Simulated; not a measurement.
# BeBH₃ (singlet): correlated methods under varied settings at distance Be2–H5 = 2.538 Å

Aim: run BeBH₃ (singlet) at one geometry under a spread of methods and options, and see what each costs and gives.

The runs use an electronic-structure code, Gaussian basis; the settings change from run to run.

38 further runs of the same task are left out: 22 for a known fault of the program, 13 that didn't finish, 3 set aside as unsound or not needed. Runs told in other sessions of the task aren't counted.

**1. The system**

The geometry derives from a PBE0/def2-TZVP stationary point (not a proven minimum). One bond is set to the value named and the two fragments are kept rigid.

5 atoms, charge 0, spin multiplicity 1.

Atoms are counted from 1 here; the program's logs count them from 0.

Bond lengths: B1–Be2 1.873 Å, B1–H3 1.202 Å, B1–H4 1.202 Å. Angles: Be2–B1–H3 123.4°, Be2–B1–H4 123.4°, H3–B1–H4 113.2°.

**2. CCSD/6-31G**

Contents of in.yaml:

```yaml
crystal:
  periodic: [false, false, false]
  atoms:
    - {symbol: B, position_ang: [0.000000, 0.000000, 0.875092]}
    - {symbol: Be, position_ang: [0.000000, 0.000000, -0.998069]}
    - {symbol: H, position_ang: [0.000000, 1.003181, 1.536948]}
    - {symbol: H, position_ang: [0.000000, -1.003180, 1.536948]}
    - {symbol: H, position_ang: [0.000000, 0.000000, -3.536069]}
basis:
  gaussian: {orbitals: 6-31G}
magnetization: {spin_polarized: false}
hamiltonian: {xc: {name: PBE0}}
correlation: {method: ccsd, electrons: outside_noble_gas}
scf: {lower_state_search: off}
```

On the command line:

```
dft run in.yaml --threads 1 --pin off --events-out ev --progress --plain --max-ram 2393MiB
```

Log, cut to the lines that bear on the results:

```text
Functional definition: PBE0
  name "PBE0"
  cite "Adamo & Barone, J. Chem. Phys. 110, 6158 (1999) doi:10.1063/1.478522"
  cite "Perdew, Burke & Ernzerhof, Phys. Rev. Lett. 77, 3865 (1996) doi:10.1103/PhysRevLett.77.3865"
  parent pbe
[...]
347 factors; integrals over basis functions are off by at most 2.5e-4 eV
[...]
mean field -1119.02373476 eV, -41.1233637508 hartree, gradient 6.2e-7 eV, S^2 0.000000; 0 other end points of the search recorded, 0 dependent functions left out
2 core orbitals not correlated: weight in the atoms' cores, before any rotation towards them, 1.000 or more for the frozen orbitals, at most 0.000 for the correlated occupied ones
reference -1111.80836256 eV, -40.8582037134 hartree; 4, 4 occupied and 18, 18 virtual orbitals, 347 factors
second order -2.40001456 eV of doubles, -0.10471833 eV of singles
cycle   1  -3.04128646 eV  change   -5.4e-1 eV  update   8.8e-2
[...]
cycle  11  -3.45818600 eV  change   -8.2e-7 eV  update   3.3e-6
Total energy: -1115.26654856 eV, -40.9852897049 hartree
Checks for a lower state left out: stability, starts, cluster_reference, orbital_swaps, neighbouring_geometries, increment
```

Wall time 0.27 s (1 thread of AMD EPYC 9B14, shared host).

From the report: correlation -3.4582 eV; T1 0.014; largest double amplitude 0.28. The orbitals are Kohn-Sham ones, so correlation energy and T1 don't compare with those on Hartree-Fock orbitals.

**3. MP2 on RHF/6-31G**

Changes to in.yaml since step 2:

```diff
@@ -11,4 +11,3 @@
 magnetization: {spin_polarized: false}
-hamiltonian: {xc: {name: PBE0}}
-correlation: {method: ccsd, electrons: outside_noble_gas}
-scf: {lower_state_search: off}
+correlation: {method: mp2, electrons: all}
+accuracy: high
```

The command is unchanged.

Log:

```text
Functional definition: HF
  name "HF"
  cite "Fock, Z. Phys. 61, 126 (1930) doi:10.1007/BF01340294"
  parent pbe
  exchange = exact_x
  correlation = 0
591 factors; integrals over basis functions are off by at most 3.2e-9 eV
mean field evaluation 1: about -1110.0238 eV, gradient 1.5e1 eV
mean field evaluation 2: about -1110.0184 eV, gradient 1.5e1 eV
mean field evaluation 4: about -1111.9432 eV, gradient 1.6e0 eV
mean field evaluation 8: about -1111.9710 eV, gradient 1.3e-3 eV
mean field -1111.97098212 eV, -40.8641798719 hartree, gradient 1.8e-8 eV, S^2 0.000000; 0 other end points of the search recorded, 0 dependent functions left out; unrestricted orbitals would lower it
mean field evaluation 16: about -1111.9534 eV, gradient 5.3e0 eV
reference -1111.97098212 eV, -40.8641798719 hartree; 6, 6 occupied and 18, 18 virtual orbitals, 591 factors
second order -2.31227387 eV of doubles, -0.00000000 eV of singles
Total energy: -1114.28325599 eV, -40.9491543692 hartree
```

Wall time 0.15 s (1 thread of AMD EPYC 9B14, shared host).

**4. MP2 on UHF/STO-3G**

Changes to in.yaml since step 3:

```diff
@@ -9,5 +9,5 @@
 basis:
-  gaussian: {orbitals: 6-31G}
-magnetization: {spin_polarized: false}
-correlation: {method: mp2, electrons: all}
+  gaussian: {orbitals: STO-3G}
+magnetization: {spin_polarized: true, initial_magnetization: 0}
+correlation: {method: mp2, electrons: outside_noble_gas}
 accuracy: high
```

The command is unchanged.

Log, cut to the lines that bear on the results:

```text
Functional definition: HF
  name "HF"
  cite "Fock, Z. Phys. 61, 126 (1930) doi:10.1007/BF01340294"
  parent pbe
[...]
203 factors; integrals over basis functions are off by at most 2.1e-7 eV
[...]
mean field -1097.58469033 eV, -40.3354934000 hartree, gradient 4.7e-8 eV, S^2 0.815655; 5 other end points of the search recorded, 0 dependent functions left out
2 core orbitals not correlated: weight in the atoms' cores, before any rotation towards them, 1.000 or more for the frozen orbitals, at most 0.000 for the correlated occupied ones
reference -1097.58469033 eV, -40.3354934000 hartree; 4, 4 occupied and 7, 7 virtual orbitals, 203 factors
second order -1.17748242 eV of doubles, -0.00000000 eV of singles
Total energy: -1098.76217275 eV, -40.3787650808 hartree
```

Wall time 0.12 s (1 thread of AMD EPYC 9B14, shared host).

From the report: ⟨S²⟩ of the determinant 0.816 (pure singlet: 0.00). The determinant of MP2 (⟨S²⟩ 0.82) is far from a pure spin state, so its energy mixes those of several spin states; that is harmless only where they are near-degenerate.

**5. NEVPT2(8,5)/6-31G***

Changes to in.yaml since step 4:

```diff
@@ -9,5 +9,5 @@
 basis:
-  gaussian: {orbitals: STO-3G}
-magnetization: {spin_polarized: true, initial_magnetization: 0}
-correlation: {method: mp2, electrons: outside_noble_gas}
+  gaussian: {orbitals: "6-31G*"}
+correlation: {method: sc_nevpt2, electrons: valence, active_space: {window: {electrons: 8, orbitals: 5}}}
 accuracy: high
+output: {forces: true}
```

The command is unchanged.

Log, cut to the lines that bear on the results:

```text
Functional definition: HF
  name "HF"
  cite "Fock, Z. Phys. 61, 126 (1930) doi:10.1007/BF01340294"
  parent pbe
[...]
754 factors; integrals over basis functions are off by at most 3.1e-9 eV
[...]
mean field -1112.28281444 eV, -40.8756394983 hartree, gradient 2.9e-8 eV, S^2 0.000000; 0 other end points of the search recorded, 0 dependent functions left out; unrestricted orbitals would lower it
reference -1112.28281444 eV, -40.8756394983 hartree; 6, 6 occupied and 30, 30 virtual orbitals, 754 factors
state -1113.45471712 eV, -40.9187061276 hartree
state -1113.45471712 eV, -40.9187061276 hartree; corrected -1115.51196817 eV, -40.9943087090 hartree
state -1112.59220535 eV, -40.8870094045 hartree
state -1112.59220535 eV, -40.8870094045 hartree; corrected -1114.90518560 eV, -40.9720098609 hartree
state -1113.45471712 eV, -40.9187061276 hartree; corrected -1115.51196817 eV, -40.9943087090 hartree
[...]
Total energy: -1115.51196817 eV, -40.9943087090 hartree
Atom 0 at     0.000000     0.000000     0.875092 Å, force     0.000000    -0.000000     0.478424 eV/Å
Atom 1 at     0.000000     0.000000    -0.998069 Å, force    -0.000000     0.000000    -2.050290 eV/Å
Atom 2 at     0.000000     1.003181     1.536948 Å, force    -0.000000    -0.060694    -0.145691 eV/Å
Atom 3 at     0.000000    -1.003180     1.536948 Å, force    -0.000000     0.060694    -0.145691 eV/Å
Atom 4 at     0.000000     0.000000    -3.536069 Å, force     0.000000     0.000000     1.863248 eV/Å
Dipole moment:     0.000000    -0.000000     0.343428 e Å
```

It took 0.75 s on 1 thread of AMD EPYC 9B14, shared host.

From the report: 17 determinants; active occupations 2.00, 2.00, 2.00, 1.80, 0.20.

**6. CCSD on UHF/6-31++G****

Changes to in.yaml since step 5:

```diff
@@ -9,5 +9,5 @@
 basis:
-  gaussian: {orbitals: "6-31G*"}
-correlation: {method: sc_nevpt2, electrons: valence, active_space: {window: {electrons: 8, orbitals: 5}}}
-accuracy: high
-output: {forces: true}
+  gaussian: {orbitals: "6-31++G**"}
+magnetization: {spin_polarized: true, initial_magnetization: 0}
+correlation: {method: ccsd, electrons: outside_noble_gas}
+scf: {lower_state_search: light}
```

Launched as before.

Log, cut to the lines that bear on the results:

```text
Functional definition: HF
  name "HF"
  cite "Fock, Z. Phys. 61, 126 (1930) doi:10.1007/BF01340294"
  parent pbe
[...]
494 factors; integrals over basis functions are off by at most 1.5e-3 eV
[...]
mean field -1112.90162846 eV, -40.8983804940 hartree, gradient 2.5e-6 eV, S^2 0.609593; 7 other end points of the search recorded, 0 dependent functions left out
determinant -1112.90162846 eV, -40.8983804940 hartree, with singles and doubles -1116.98619876 eV, -41.0484856841 hartree
determinant -1111.20225367 eV, -40.8359296223 hartree, with singles and doubles -1114.97715517 eV, -40.9746546938 hartree
determinant -1110.12896234 eV, -40.7964868937 hartree, with singles and doubles -1113.58875851 eV, -40.9236320576 hartree
determinant -1112.50140798 eV, -40.8836726627 hartree, with singles and doubles -1117.08081152 eV, -41.0519626389 hartree
2 core orbitals not correlated: weight in the atoms' cores, before any rotation towards them, 1.000 or more for the frozen orbitals, at most 0.000 for the correlated occupied ones
reference -1112.90162846 eV, -40.8983804940 hartree; 4, 4 occupied and 50, 50 virtual orbitals, 494 factors
second order -2.90585355 eV of doubles, -0.00000000 eV of singles
cycle   1  -4.05074474 eV  change   -2.1e-1 eV  update   2.6e-2
[...]
cycle  13  -4.10097907 eV  change   -3.4e-6 eV  update   3.4e-6
Total energy: -1117.00260753 eV, -41.0490886950 hartree
```

It took 1.8 s on 1 thread of AMD EPYC 9B14, shared host.

From the report: ⟨S²⟩ of the determinant 0.610 (pure singlet: 0.00); correlation -4.1010 eV; T1 0.100; largest double amplitude 0.09. The determinant of CCSD (⟨S²⟩ 0.61) is far from a pure spin state, so its energy mixes those of several spin states; that is harmless only where they are near-degenerate.

**7. MRCISD+Q(8,6)/6-31G**

Changes to in.yaml since step 6:

```diff
@@ -9,5 +9,4 @@
 basis:
-  gaussian: {orbitals: "6-31++G**"}
-magnetization: {spin_polarized: true, initial_magnetization: 0}
-correlation: {method: ccsd, electrons: outside_noble_gas}
-scf: {lower_state_search: light}
+  gaussian: {orbitals: 6-31G}
+hamiltonian: {pseudopotentials: {relativity: scalar}}
+correlation: {method: fic_mrcisd_q, electrons: all, active_space: {window: {electrons: 8, orbitals: 6}}}
```

Launched as before.

Log, cut to the lines that bear on the results:

```text
Functional definition: HF
  name "HF"
  cite "Fock, Z. Phys. 61, 126 (1930) doi:10.1007/BF01340294"
  parent pbe
[...]
347 factors; integrals over basis functions are off by at most 2.5e-4 eV
[...]
mean field -1112.21277688 eV, -40.8730656654 hartree, gradient 1.9e-6 eV, S^2 0.000000; 0 other end points of the search recorded, 0 dependent functions left out; unrestricted orbitals would lower it
reference -1112.21277688 eV, -40.8730656654 hartree; 6, 6 occupied and 18, 18 virtual orbitals, 347 factors
state -1113.65677805 eV, -40.9261317295 hartree
contracted CI cycle   1: correlation 0.00000000 eV, 0.0000000000 hartree, residual 1.02e1 eV
contracted CI cycle   2: correlation -1.78599203 eV, -0.0656339967 hartree, residual 2.72e0 eV
contracted CI cycle   3: correlation -1.91286335 eV, -0.0702964314 hartree, residual 7.88e-1 eV
contracted CI cycle   4: correlation -1.92661951 eV, -0.0708019611 hartree, residual 2.72e-1 eV
contracted CI cycle   5: correlation -1.92822884 eV, -0.0708611027 hartree, residual 1.06e-1 eV
contracted CI cycle   6: correlation -1.92848293 eV, -0.0708704406 hartree, residual 4.51e-2 eV
contracted CI cycle   7: correlation -1.92851934 eV, -0.0708717785 hartree, residual 1.68e-2 eV
contracted CI cycle   8: correlation -1.92852541 eV, -0.0708720015 hartree, residual 7.84e-3 eV
contracted CI cycle   9: correlation -1.92852666 eV, -0.0708720477 hartree, residual 3.16e-3 eV
contracted CI cycle  10: correlation -1.92852685 eV, -0.0708720544 hartree, residual 1.14e-3 eV
state -1113.65677805 eV, -40.9261317295 hartree; corrected -1115.68219256 eV, -41.0005643401 hartree
Total energy: -1115.68219256 eV, -41.0005643401 hartree
Relativity: scalar
```

Wall time 0.72 s (1 thread of AMD EPYC 9B14, shared host).

From the report: 125 determinants; active occupations 2.00, 2.00, 1.98, 1.80, 0.20, 0.01.

[end of part 1 of 2]
